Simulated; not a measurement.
**Cs2NaLaCl6: relaxation and properties**

This session takes Cs2NaLaCl6 and sets out to relax cell and atoms and see whether it has a gap, which orbitals make up the states near it and how charge is shared.

Program: an electronic-structure code. Level of theory: DFT PBEsol, scalar-relativistic, plane waves, PAW. These are calculated values, not measurements.

### Step 1. Starting point

The structure is cubic, space group Fm-3m (No. 225). Conventional cell: a = 11.159 Å, b = 11.159 Å, c = 11.159 Å, α = 90.00°, β = 90.00°, γ = 90.00°. Cs (site symmetry -43m) is surrounded by 12 Cl at 3.95 Å. Around Na (site symmetry m-3m) lie 6 Cl at 2.80 Å. La (site symmetry m-3m) is surrounded by 6 Cl at 2.78 Å. Cl (site symmetry 4mm) has 1 La at 2.78 Å and 1 Na at 2.80 Å and 4 Cs at 3.95 Å as nearest neighbours.

Structure file:

```
Cs Na La Cl
1.0
     0.00000    5.57954    5.57954
     5.57954    0.00000    5.57954
     5.57954    5.57954    0.00000
Cs Na La Cl
2 1 1 6
Direct
  0.75000 0.75000 0.75000
  0.25000 0.25000 0.25000
  0.50000 0.50000 0.50000
  0.00000 0.00000 0.00000
  0.75122 0.24878 0.24878
  0.24878 0.24878 0.75122
  0.24878 0.75122 0.75122
  0.24878 0.75122 0.24878
  0.75122 0.24878 0.75122
  0.75122 0.75122 0.24878
```

Source of the structure: the Materials Project (structure only).

### Step 2. Quick check of gap, pressure and forces

File input.yaml:

```yaml
crystal:
  lattice:
    - [0.0, 5.579544, 5.579544]
    - [5.579544, 0.0, 5.579544]
    - [5.579544, 5.579544, 0.0]
  atoms:
    - { symbol: Cs, position: [0.75, 0.75, 0.75] }
    - { symbol: Cs, position: [0.25, 0.25, 0.25] }
    - { symbol: Na, position: [0.5, 0.5, 0.5] }
    - { symbol: La, position: [0.0, 0.0, 0.0] }
    - { symbol: Cl, position: [0.751218, 0.248782, 0.248782] }
    - { symbol: Cl, position: [0.248782, 0.248782, 0.751218] }
    - { symbol: Cl, position: [0.248782, 0.751218, 0.751218] }
    - { symbol: Cl, position: [0.248782, 0.751218, 0.248782] }
    - { symbol: Cl, position: [0.751218, 0.248782, 0.751218] }
    - { symbol: Cl, position: [0.751218, 0.751218, 0.248782] }
basis:
  ecutwfc: 420
kpoints:
  mp_grid: { grid: [4, 4, 4] }
hamiltonian:
  xc: pbesol
scf:
  occupations: { method: gaussian, width: 0.1 }
output:
  forces: true
  stress: true
  eigenvalues: true
```

Command:

```sh
dft run input.yaml --threads 4 --pin off --max-ram 10240MiB --backend cpu --events-out ev --progress --plain --runs-dir out
```

Output, cut to the lines that bear on the results:

```text
Warning: RAYON_NUM_THREADS=4 ignored (pool sized by the plan → 4); use --threads N
[...]
Pseudopotentials: kind: paw
Pseudopotential: Cs, paw, valence charge 9, recommended cutoff 420 eV (normal), Cs.paw
Pseudopotential: Na, paw, valence charge 9, recommended cutoff 420 eV (normal), Na.paw
Pseudopotential: La, paw, valence charge 11, recommended cutoff 420 eV (normal), La.paw
Pseudopotential: Cl, paw, valence charge 7, recommended cutoff 420 eV (normal), Cl.paw
Functional definition: PBEsol
[...]
Crystal: 10 atoms, lattice volume = 347.397 Å³
Basis set: ecut = 420 eV, 6855 PW (Γ), exchange–correlation on 108×108×108 points (8 copies of the dense FFT grid, shifted against one another)
[...]
E sigma→0 (E₀):  -25194.897694 eV
Fermi energy:    3.696768 eV
[...]
--- Forces (eV/Å), atoms counted from 1 ---
  atom   1  Cs     0.00000000     0.00000000     0.00000000
  atom   2  Cs    -0.00000000    -0.00000000     0.00000000
  atom   3  Na     0.00000000    -0.00000000     0.00000000
  atom   4  La     0.00000000     0.00000000     0.00000000
  atom   5  Cl    -0.11584374     0.00000000    -0.00000000
  atom   6  Cl    -0.00000000     0.00000000    -0.11584374
  atom   7  Cl     0.11584374     0.00000000     0.00000000
  atom   8  Cl     0.00000000    -0.11584374     0.00000000
[...]
--- Stress (GPa, compression-positive) ---
       -1.221038       0.000000      -0.000000
        0.000000      -1.221038      -0.000000
        0.000000       0.000000      -1.221038
  P = ⅓ Tr σ = -1.2210 GPa (-12.210 kbar)
--- Band table (eV; the first three rows and the last of 8) ---
[...]
```

Wall time 6.9 s (4 threads of Intel Xeon at 2.50GHz (Skylake/Cascade Lake), shared host); peak memory 0.91 GiB.

The probe gives pressure -1.2 GPa, largest force 0.12 eV/Å, gap on this mesh 4.64 eV.

[end of part 1 of 3]
